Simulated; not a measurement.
# SnPt: response to strain

SnPt is deformed so: equal xy, yz and zx engineering shear strains of +1 %. What stress and forces result, by LAPW, PAW and all-electron datasets made for the crystal?

Computed with an electronic-structure code (DFT PBEsol, scalar-relativistic, unless a step's input says otherwise).

## Step 1: Starting point

Symmetry: P6_3/mmc, No. 194, hexagonal system. The conventional cell has a = 4.101 Å, b = 4.101 Å, c = 5.441 Å, α = 90.00°, β = 90.00°, γ = 120.00°. Sn (site symmetry -6m2) has 6 Pt at 2.73 Å in its first shell of neighbours. Around Pt (site symmetry -3m) lie 2 Pt at 2.72 Å and 6 Sn at 2.73 Å.

Coordinates:

```xyz
4
Lattice="4.1014 0.0000 0.0000 -2.0507 3.5519 0.0000 0.0000 0.0000 5.4405" Properties=species:S:1:pos:R:3 pbc="T T T"
Sn    0.0000    2.3679    1.3601
Sn    2.0507    1.1840    4.0804
Pt    0.0000    0.0000    0.0000
Pt    0.0000    0.0000    2.7203
```

Atoms are numbered in the order of the input: Sn1, Sn2, Pt3, Pt4.

## Step 2: The deformed structure

Space group P6_3/mmc before, P-1 after.

## Step 3: All-electron LAPW

input.yaml

```yaml
crystal:
  lattice:
    - [4.1014014761, 0.0205070074, 0.0205070074]
    - [-2.0329411488, 3.5416643657, 0.0075060857]
    - [0.0272025, 0.0272025, 5.4405]
  atoms:
    - { symbol: Sn, position: [0.3333333333, 0.6666666667, 0.25] }
    - { symbol: Sn, position: [0.6666666667, 0.3333333333, 0.75] }
    - { symbol: Pt, position: [0.0, 0.0, 0.0] }
    - { symbol: Pt, position: [0.0, 0.0, 0.5] }
kpoints:
  mp_grid: { grid: [9, 9, 6] }
  band_path:
    path:
      - [0.0, 0.0, 0.0]
      - [0.0, -0.5, 0.0]
      - [0.0, 0.0, 0.5]
      - [0.0, 0.0, 0.0]
      - [-0.5, 0.0, 0.0]
      - [-0.5, 0.5, -0.5]
      - [0.0, 0.0, 0.0]
      - [-0.5, 0.0, -0.5]
      - [-0.5, 0.5, 0.0]
    npoints: 5
scf:
  occupations: { method: fermi_dirac, width: 0.08 }
hamiltonian:
  xc: pbesol
  pseudopotentials: { kind: all_electron, lapw: { basis_error: 0.0005 } }
output:
  forces: true
  stress: true
  eigenvalues: true
```

Started as:

```sh
dft run input.yaml --threads 1 --pin off --max-ram 4096MiB --backend cpu --events-out ev --progress --plain --runs-dir out
```

Log, shortened:

```text
LAPW: plane waves up to 8.929 Å⁻¹, error target 5.0e-4 eV per atom; small_component_spin mean_spin; Sn in spheres of 1.357 Å, 22 of its electrons in bands, Dirac shells []; Pt in spheres of 1.360 Å, 42 of its electrons in bands, Dirac shells []
[...]
Pseudopotentials: kind: all_electron
Pseudopotential: Sn, LAPW, valence charge 22, Koelling and Harmon's equation, gaussian nucleus
Pseudopotential: Pt, LAPW, valence charge 42, Koelling and Harmon's equation, gaussian nucleus
Functional definition: PBEsol
[...]
Crystal: 4 atoms, lattice volume = 79.250 Å³
Basis set: ecut = 303.77720967509003 eV, 955 PW (Γ), exchange–correlation at level 2
Bands: 77, of which v1, the nominal top of the filled ones, is band 64 counted from 1 (63 counted from 0)
Symmetry: 2 space group operations
Space group: P-1 (ITA 2), of the structure as read, at distance tolerance 4.3e-5 Å
k-points: 244 of 486
[...]
SCF iter   1: F=—  HF=-1337669.412864 eV  |F-HF|=—  |Δ(HF+E_count)|=         —  Δρ=2.56e-2  dr2=3.23e-1  ethr=2.52e-4  ⟨swp⟩=2.8  Hψ=120096  notcnv=0
[...]
the basis was enlarged: its passes take 1016.9 KiB over the memory plan, 1 of 1 planned eigensolver slots
[...]
SCF iter   7: F=-1337668.706534 eV  HF=-1337668.706534 eV  |F-HF|=5.24e-8  |Δ(HF+E_count)|=   4.58e-6  Δρ=1.39e-5  dr2=8.05e-8  ethr=1.63e-9  ⟨swp⟩=2.0  Hψ=53628  notcnv=0
[...]
NSCF: frozen V_eff on 41 k-points
SCF converged after 7 iterations
Free energy (F): -1337668.706534 eV
[...]
E sigma→0 (E₀):  -1337668.691900 eV
Entropy (-TS):   -0.029269 eV (-7.317 meV/atom)
Fermi energy:    20.397328 eV
[...]
--- Forces (eV/Å), atoms counted from 1 ---
  atom   1  Sn     0.09435596    -0.00101806    -0.00394388
  atom   2  Sn    -0.09435596     0.00101806     0.00394388
  atom   3  Pt     0.00000000     0.00000000     0.00000000
  atom   4  Pt     0.00000000     0.00000000     0.00000000
[...]
--- Stress (GPa, compression-positive) ---
        2.002700      -0.650764      -0.692754
       -0.650764       1.989719      -0.692639
       -0.692754      -0.692639       1.000817
  P = ⅓ Tr σ = 1.6644 GPa (16.644 kbar)
--- Band table (eV; the first three rows and the last of 244) ---
[...]
```

It took 4.4 min on 1 thread of Intel Xeon Platinum 8488C (Sapphire Rapids), shared host; peak memory 3 GiB.

In short: pressure 1.66 GPa; no gap; largest force 0.094 eV/Å.

## Step 4: PAW on the default files

input.yaml

```yaml
crystal:
  lattice:
    - [4.1014014761, 0.0205070074, 0.0205070074]
    - [-2.0329411488, 3.5416643657, 0.0075060857]
    - [0.0272025, 0.0272025, 5.4405]
  atoms:
    - { symbol: Sn, position: [0.3333333333, 0.6666666667, 0.25] }
    - { symbol: Sn, position: [0.6666666667, 0.3333333333, 0.75] }
    - { symbol: Pt, position: [0.0, 0.0, 0.0] }
    - { symbol: Pt, position: [0.0, 0.0, 0.5] }
kpoints:
  mp_grid: { grid: [9, 9, 6] }
scf:
  occupations: { method: fermi_dirac, width: 0.08 }
hamiltonian:
  xc: pbesol
  pseudopotentials: { kind: paw }
output:
  forces: true
  stress: true
  eigenvalues: true
  efg: { contact_densities: true }
```

Started as:

```sh
dft run input.yaml --threads 1 --pin off --max-ram 4096MiB --backend cpu --events-out ev --progress --plain --runs-dir out
```

Log, shortened:

```text
Sn, Pt: output.efg is read without spin–orbit coupling, which moves field gradients at and beside such atoms by some per cent and up to a factor of two; PAW files take it under magnetization.noncollinear and magnetization.spin_orbit
[...]
Pseudopotentials: kind: paw
Pseudopotential: Sn, paw, valence charge 14, recommended cutoff 420 eV (normal)
Pseudopotential: Pt, paw, valence charge 18, recommended cutoff 420 eV (normal)
[... 1 set-up line as earlier in the session ...]
[...]
Crystal: 4 atoms, lattice volume = 79.250 Å³
Basis set: ecut = 420 eV, 1557 PW (Γ), exchange–correlation on 60×60×80 points (8 copies of the dense FFT grid, shifted against one another)
Bands: 39, of which v1, the nominal top of the filled ones, is band 32 counted from 1 (31 counted from 0)
[... 2 set-up lines as earlier in the session ...]
k-points: 244 of 486
[...]
--- Stress (GPa, compression-positive) ---
        2.024417      -0.651863      -0.694580
       -0.651863       2.011465      -0.694508
       -0.694580      -0.694508       1.022234
  P = ⅓ Tr σ = 1.6860 GPa (16.860 kbar)
--- PAW observables at the nuclei: V_zz in 10²¹ V/m², potentials from the cell's mean, atoms counted from 1 ---
  atom   1  Sn V_zz =    +6.691314   η = 0.0521   by run symmetry: allowed
            electrostatic potential = -8181.178885 V   contact ρ = 1234563.672507 e/Å³
  atom   2  Sn V_zz =    +6.691314   η = 0.0521   by run symmetry: allowed
            electrostatic potential = -8181.178885 V   contact ρ = 1234563.672507 e/Å³
  atom   3  Pt V_zz =   -16.405104   η = 0.0660   by run symmetry: allowed
            electrostatic potential = -16120.697399 V   contact ρ = 12069401.492664 e/Å³
  atom   4  Pt V_zz =   -16.420692   η = 0.0609   by run symmetry: allowed
            electrostatic potential = -16120.695464 V   contact ρ = 12069401.735325 e/Å³
--- Band table (eV; the first three rows and the last of 244) ---
[...]
```

Wall time 22 s (1 thread of Intel Xeon Platinum 8488C (Sapphire Rapids), shared host); peak memory 0.83 GiB.

This run gives: pressure 1.69 GPa; no gap; largest force 0.095 eV/Å; Vzz Sn1 6.69 (η = 0.05), Pt3 -16.41 (η = 0.07), Pt4 -16.42 (η = 0.06) (10²¹ V/m²).

## Step 5: Datasets made for this crystal

Changes to input.yaml since step 4:

```diff
@@ -16,3 +16,3 @@
   xc: pbesol
-  pseudopotentials: { kind: paw }
+  pseudopotentials: { kind: all_electron, datasets: crystal }
 output:
```

Started as:

```sh
dft run input.yaml --threads 1 --pin off --max-ram 4096MiB --backend cpu --events-out ev --progress --plain --runs-dir out
```

Log, shortened:

```text
[...]
band count auto-derived: 31 (N_el = 48.0; filled up to band 24; 29 by the electrons, moments and atoms)
Sn, Pt: output.efg is read without spin–orbit coupling, which moves field gradients at and beside such atoms by some per cent and up to a factor of two; PAW files take it under magnetization.noncollinear and magnetization.spin_orbit
[...]
[... 1 set-up line as earlier in the session ...]
Pseudopotential: Sn, paw, valence charge 22, recommended cutoff 280 eV (normal), Koelling and Harmon's equation, gaussian nucleus
Pseudopotential: Pt, paw, valence charge 18, recommended cutoff 280 eV (normal), Koelling and Harmon's equation, gaussian nucleus
[... 1 set-up line as earlier in the session ...]
[...]
Crystal: 4 atoms, lattice volume = 79.250 Å³
Basis set: ecut = 280 eV, 861 PW (Γ), exchange–correlation on 48×48×60 points (8 copies of the dense FFT grid, shifted against one another)
[...]
       -0.650716       1.989189      -0.692651
       -0.692759      -0.692651       1.001875
  P = ⅓ Tr σ = 1.6644 GPa (16.644 kbar)
  It holds what live shells' own plane waves past their cutoff add
--- PAW observables at the nuclei: V_zz in 10²¹ V/m², potentials from the cell's mean, atoms counted from 1 ---
  atom   1  Sn V_zz =    +6.804270   η = 0.0514   by run symmetry: allowed
            electrostatic potential = -8179.187062 V   contact ρ = 1234463.427056 e/Å³
  atom   2  Sn V_zz =    +6.804270   η = 0.0514   by run symmetry: allowed
            electrostatic potential = -8179.187062 V   contact ρ = 1234463.427056 e/Å³
  atom   3  Pt V_zz =   -16.764276   η = 0.0668   by run symmetry: allowed
            electrostatic potential = -16117.771273 V   contact ρ = 12062268.031877 e/Å³
  atom   4  Pt V_zz =   -16.780805   η = 0.0616   by run symmetry: allowed
            electrostatic potential = -16117.770942 V   contact ρ = 12062268.276328 e/Å³
--- Band table (eV; the first three rows and the last of 244) ---
[... band rows left out ...]
[...]
```

It took 90 s on 1 thread of Intel Xeon Platinum 8488C (Sapphire Rapids), shared host; peak memory 2 GiB.

Read from it: pressure 1.66 GPa; no gap; largest force 0.094 eV/Å; Vzz Sn1 6.80 (η = 0.05), Pt3 -16.76 (η = 0.07), Pt4 -16.78 (η = 0.06) (10²¹ V/m²).

## Step 6: Side by side

Stress (GPa, compression positive):

```
          method    xx    yy    zz     yz     xz     xy
            LAPW  2.00  1.99  1.00  -0.69  -0.69  -0.65
             PAW  2.02  2.01  1.02  -0.69  -0.69  -0.65
crystal datasets  2.00  1.99  1.00  -0.69  -0.69  -0.65
```

Forces (eV/Å):

```
atom  LAPW x  LAPW y  LAPW z   PAW x   PAW y   PAW z  crystal datasets x  crystal datasets y  crystal datasets z
 Sn1   0.094  -0.001  -0.004   0.095  -0.001  -0.004               0.094              -0.001              -0.004
 Sn2  -0.094   0.001   0.004  -0.095   0.001   0.004              -0.094               0.001               0.004
 Pt3   0.000   0.000   0.000   0.000   0.000   0.000               0.000               0.000               0.000
 Pt4   0.000   0.000   0.000   0.000   0.000   0.000               0.000               0.000               0.000
```

```
          method  pressure (GPa)  largest force (eV/Å)  Vzz Sn1 (10²¹ V/m²)  Vzz Pt3 (10²¹ V/m²)  Vzz Pt4 (10²¹ V/m²)  SCF cycles, by the record's count
            LAPW            1.66                 0.094                    –                    –                    –                                  7
             PAW            1.69                 0.095                 6.69               -16.41               -16.42                                  6
crystal datasets            1.66                 0.094                 6.80               -16.76               -16.78                                 10
```

## Step 7: What came out

```
                                 quantity                                           value
                                 pressure  LAPW 1.66, PAW 1.69, crystal datasets 1.66 GPa
largest shear or deviatoric stress (LAPW)                                        0.69 GPa
```

**Reading.** The largest part of the stress beyond the pressure is 0.69 GPa in size; the atoms are carried along and not relaxed. No run of the undeformed cell stands beside it, so pressure and stress hold what the given cell had before the change, as far as its symmetry allows. PAW: stress within 0.03 GPa of LAPW, forces within 1 meV/Å. Crystal datasets: stress within 0.01 GPa of LAPW, forces within 1 meV/Å. Spin-orbit coupling is left out, though the cell holds Pt; in elements this heavy it can shift bands and gaps by tenths of an eV.
